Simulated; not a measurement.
# Se: what changed settings do, part 2 of 2

The task: vary one input for Se at random, run each variation, and where one fails, undo its changes one group at a time.

DFT PBE, scalar-relativistic, plane waves, PAW for the reference; the trials change it, as their inputs show. Earlier steps stand in the parts before.

These settings were drawn at random to show what each does; none of the numbers is a converged property of the crystal.

The input of step 2, to which the differences refer:

```yaml
crystal:
  lattice:
    - [-1.7034486149, 1.7034486149, 1.7034486149]
    - [1.7034486149, -1.7034486149, 1.7034486149]
    - [1.7034486149, 1.7034486149, -1.7034486149]
  atoms:
    - { symbol: Se, position: [0.0, 0.0, 0.0] }
basis:
  ecutwfc: 420
kpoints:
  mp_grid: { grid: [10, 10, 10] }
hamiltonian:
  xc: pbe
scf:
  occupations: { method: gaussian, width: 0.1 }
output:
  forces: true
  stress: true
  eigenvalues: true
```

## 7. Trial 4

Edit input.yaml of step 2 so:

```diff
@@ -8,3 +8,3 @@
 basis:
-  ecutwfc: 420
+  ecutwfc: high
 kpoints:
@@ -15,2 +15,4 @@
   occupations: { method: gaussian, width: 0.1 }
+  algorithm: density_mixing
+  max_iter: 69
 output:
@@ -19 +21,5 @@
   eigenvalues: true
+magnetization:
+  spin_polarized: true
+  initial_magnetization: 6.0
+  spin_locking: { lock_magnetization: hard }
```

Run with:

```bash
$ dft run input.yaml --threads 1 --pin off --max-ram 1331MiB --backend cpu --events-out ev --progress --plain --runs-dir out
```

The log of the run:

```text
Error: YAML parse error: error: line 9 column 12: expected `<number> [<unit>]`, got `high`
  --> <input>:9:12
   |
 7 |     - { symbol: Se, position: [0.0, 0.0, 0.0] }
 8 | basis:
 9 |   ecutwfc: high
   |            ^ expected `<number> [<unit>]`, got `high`
10 | kpoints:
11 |   mp_grid: { grid: [10, 10, 10] }
   |
```

Wall time 0.02 s (1 thread, shared host); peak memory 0.05 GiB.

The program refuses the input.

## 8. Trial 4, with the wavefunction cutoff set back

Edit input.yaml of step 7 so:

```diff
@@ -8,3 +8,3 @@
 basis:
-  ecutwfc: high
+  ecutwfc: 420
 kpoints:
```

Run with:

```bash
$ dft run input.yaml --threads 1 --pin off --max-ram 1331MiB --backend cpu --events-out ev --progress --plain --runs-dir out
```

The log of the run, shortened:

```text
Warning: output.stress: scf.convergence.dr2_threshold = 1e-7 eV (the SCF's general default) is looser than the 1e-10 eV advised for a printed stress (1e-10 eV for each atom of the cell: 1). What an SCF threshold leaves in a stress goes as its square root, and in the free energy as the [...]
Warning: RAYON_NUM_THREADS=1 ignored (pool sized by the plan → 1); use --threads N
[...]
Pseudopotentials: kind: paw
Pseudopotential: Se, paw, valence charge 16, recommended cutoff 420 eV (normal), Se.paw
Functional definition: PBE
[...]
Crystal: 1 atoms, lattice volume = 19.772 Å³
Basis set: ecut = 420 eV, 381 PW (Γ), exchange–correlation on 40×40×40 points (8 copies of the dense FFT grid, shifted against one another)
Bands: 15, of which v1, the nominal top of the filled ones, is band 8 counted from 1 (7 counted from 0)
Symmetry: 48 space group operations
Space group: Im-3m (ITA 229), of the structure as read, at distance tolerance 2.7e-5 Å
Magnetic group: BNS 229.140 (UNI 1642), of the structure as read, at distance tolerance 2.7e-5 Å
k-points: 47 of 1000
[...]
an eigenvalue changed by more than its tolerance at an iteration that met the thresholds in force, so the SCF went on 1 time: the last check found none over its tolerance
Magnetization: 6.0000 μB (11.0000 up, 5.0000 down)
Absolute magnetization: 6.0082 μB (∫|ρ↑−ρ↓|, with the PAW one-centre terms)
Spin contamination: 0.0006 ħ² per cell (⟨S²⟩ above its minimum at these occupations)
Per-site moments (μB) at R_I (Å): [(4.251174435256175, 1.2170645639994726)]
Free energy (F): -5435.490176 eV
[...]
E sigma→0 (E₀):  -5435.489218 eV
Entropy (-TS):   -0.001916 eV (-1.916 meV/atom)
Fermi energy:    9.571538 (↑ 21.779636, ↓ -20.580444) eV
[...]
--- Forces (eV/Å), atoms counted from 1 ---
  atom   1  Se    -0.00000000     0.00000000    -0.00000000
[...]
--- Stress (GPa, compression-positive) ---
      111.862976      -0.000000      -0.000000
        0.000000     111.862976       0.000000
       -0.000000       0.000000     111.862976
  P = ⅓ Tr σ = 111.8630 GPa (1118.630 kbar)
--- Band table (eV; the first three rows and the last of 94) ---
  k-point 0 ↑: bands = ["-39.3062", "-39.3062", "-39.3062", "-39.2901", "-39.2901", "-7.3160", "11.8384", "11.8384", "11.8384", "20.9885", "22.0930", "22.0930", "22.0930", "25.3920", "25.3920"]
[...]
```

Wall time 5.1 s (1 thread of an x86-64 CPU, shared host); peak memory 0.29 GiB.

The run converges in 10 SCF iterations on 47 irreducible k-points: energy 32.97 eV per atom above the reference, pressure 112 GPa, no gap on the mesh, cell moment 6.00 μB.

## 9. Trial 5

Edit input.yaml of step 2 so:

```diff
@@ -10,3 +10,3 @@
 kpoints:
-  mp_grid: { grid: [10, 10, 10] }
+  mp_grid: { grid: [8, 8, 8], shift: [0, 0, 0.5] }
 hamiltonian:
```

Run with:

```bash
$ dft run input.yaml --threads 1 --pin off --max-ram 1331MiB --backend cpu --events-out ev --progress --plain --runs-dir out
```

The log of the run, shortened:

```text
Warning: crystal.symmetry: narrowed to the stabiliser of the k-point mesh — unitary ops 48 → 8; excluded 40 operations that carry a point of the 8×8×8 mesh (shift [0, 0, 0.5]) off the mesh (the run samples exactly the mesh kpoints.mp_grid names, as under crystal.symmetry.detect: false, [...]
Warning: RAYON_NUM_THREADS=1 ignored (pool sized by the plan → 1); use --threads N
[...]
Pseudopotentials: kind: paw
Pseudopotential: Se, paw, valence charge 16, recommended cutoff 420 eV (normal), Se.paw
Functional definition: PBE
[...]
Crystal: 1 atoms, lattice volume = 19.772 Å³
Basis set: ecut = 420 eV, 381 PW (Γ), exchange–correlation on 40×40×40 points (8 copies of the dense FFT grid, shifted against one another)
Bands: 12, of which v1, the nominal top of the filled ones, is band 8 counted from 1 (7 counted from 0)
Symmetry: 8 space group operations
k-points: 90 of 512
[...]
SCF iter   1: F=—  HF=-5468.477640 eV  |F-HF|=—  |Δ(HF+E_count)|=         —  Δρ=1.44e-3  dr2=1.73e-4  ethr=1.77e-3  ⟨swp⟩=5.2  Hψ=6430  notcnv=0
[...]
SCF iter   6: F=-5468.477906 eV  HF=-5468.477906 eV  |F-HF|=1.47e-9  |Δ(HF+E_count)|=   3.97e-8  Δρ=4.75e-6  dr2=3.59e-9  ethr=6.25e-10  ⟨swp⟩=4.3  Hψ=3522  notcnv=0
[...]
SCF converged after 6 iterations
Free energy (F): -5468.477906 eV
[...]
E sigma→0 (E₀):  -5468.474799 eV
Entropy (-TS):   -0.006214 eV (-6.214 meV/atom)
Fermi energy:    11.686984 eV
[...]
--- Forces (eV/Å), atoms counted from 1 ---
  atom   1  Se     0.00000000     0.00000000    -0.00000000
[...]
--- Stress (GPa, compression-positive) ---
        2.982862      -0.238143      -0.000000
       -0.238143       2.982862       0.000000
       -0.000000       0.000000       0.846254
  P = ⅓ Tr σ = 2.2707 GPa (22.707 kbar)
--- Band table (eV; the first three rows and the last of 90) ---
  k-point 0: bands = ["-36.8062", "-36.8040", "-36.8026", "-36.7972", "-36.7934", "-4.6201", "14.2264", "14.5842", "14.7422", "23.4301", "23.8592", "24.1935"]
[...]
```

It took 2.7 s on 1 thread of an x86-64 CPU, shared host; peak memory 0.3 GiB.

The run converges in 6 SCF iterations on 90 irreducible k-points: energy 20.3 meV per atom below the reference, pressure 2.27 GPa, no gap on the mesh. It warns that the mesh lowers the symmetry.

## 10. Trial 6

Edit input.yaml of step 2 so:

```diff
@@ -13,4 +13,7 @@
   xc: pbe
+  dispersion: d3bjatm
 scf:
   occupations: { method: gaussian, width: 0.1 }
+  n_extra_bands: 30
+  convergence: { dr2_threshold: "1e-7 eV" }
 output:
```

Run with:

```bash
$ dft run input.yaml --threads 1 --pin off --max-ram 1331MiB --backend cpu --events-out ev --progress --plain --runs-dir out
```

The log of the run, shortened:

```text
Warning: output.stress: scf.convergence.dr2_threshold = 1e-7 eV (the SCF's general default) is looser than the 1e-10 eV advised for a printed stress (1e-10 eV for each atom of the cell: 1). What an SCF threshold leaves in a stress goes as its square root, and in the free energy as the [...]
Warning: RAYON_NUM_THREADS=1 ignored (pool sized by the plan → 1); use --threads N
scf.n_extra_bands = 30 over 8 filled bands (N_el = 16.0): the run solves 38 bands
[...]
Pseudopotentials: kind: paw
Pseudopotential: Se, paw, valence charge 16, recommended cutoff 420 eV (normal), Se.paw
Functional definition: PBE
[...]
Crystal: 1 atoms, lattice volume = 19.772 Å³
Basis set: ecut = 420 eV, 381 PW (Γ), exchange–correlation on 40×40×40 points (8 copies of the dense FFT grid, shifted against one another)
Bands: 38, of which v1, the nominal top of the filled ones, is band 8 counted from 1 (7 counted from 0)
Symmetry: 48 space group operations
Space group: Im-3m (ITA 229), of the structure as read, at distance tolerance 2.7e-5 Å
k-points: 47 of 1000
[...]
SCF iter   1: F=—  HF=-5468.871157 eV  |F-HF|=—  |Δ(HF+E_count)|=         —  Δρ=1.25e-3  dr2=7.42e-5  ethr=1.77e-3  ⟨swp⟩=5.8  Hψ=7361  notcnv=0  defer=752
[...]
SCF iter   6: F=-5468.871552 eV  HF=-5468.871552 eV  |F-HF|=2.45e-9  |Δ(HF+E_count)|=   7.62e-8  Δρ=4.98e-6  dr2=4.98e-9  ethr=5.21e-10  ⟨swp⟩=8.4  Hψ=10327  notcnv=0
[...]
SCF converged after 6 iterations
Free energy (F): -5468.871552 eV
[...]
E sigma→0 (E₀):  -5468.867431 eV
Entropy (-TS):   -0.008240 eV (-8.240 meV/atom)
Fermi energy:    11.540516 eV
[...]
--- Forces (eV/Å), atoms counted from 1 ---
  atom   1  Se     0.00000000     0.00000000     0.00000000
[...]
--- Stress (GPa, compression-positive) ---
       -1.051297      -0.000000       0.000000
       -0.000000      -1.051297       0.000000
        0.000000      -0.000000      -1.051297
  P = ⅓ Tr σ = -1.0513 GPa (-10.513 kbar)
--- Band table (eV; the first three rows and the last of 47) ---
[...]
```

Wall time 3.1 s (1 thread of an x86-64 CPU, shared host); peak memory 0.3 GiB.

The run converges in 6 SCF iterations on 47 irreducible k-points: pressure -1.05 GPa, no gap on the mesh. It warns that the typed SCF threshold is loose for the stress.

## 11. Summary of the trials

What follows sums up all 2 parts.

| trial | keys drawn | first outcome | set back | last run, energy against the reference (per atom) | its CPU time |
| --- | --- | --- | --- | --- | --- |
| 1 | the band count, the structure, the wavefunction cutoff, the SCF limits, the k-points, the occupations, the search for lower states, the task, the functional | converged | none | n/a | 1.1 s |
| 2 | the wavefunction cutoff, the k-points, the occupations, the density cutoff, the spin settings | converged | none | 830 meV | 1.3 s |
| 3 | the Hubbard term, the symmetry keys | refused | the symmetry keys | n/a | 2.8 s |
| 4 | the wavefunction cutoff, the solver, the spin settings | refused | the wavefunction cutoff | 32.97 eV | 5.1 s |
| 5 | the k-points | converged | none | -20.3 meV | 2.7 s |
| 6 | the band count, the dispersion correction, the SCF limits | converged | none | n/a | 3.1 s |

Of the 6 drawn inputs in this table 4 converged at once. Energies (at zero smearing) are compared only where functional, U, dispersion, potentials, charge, fields and number of atoms are the reference's. The inputs are trials, many of them unsound on purpose. Their numbers show the effect of the settings and aren't properties of the material.
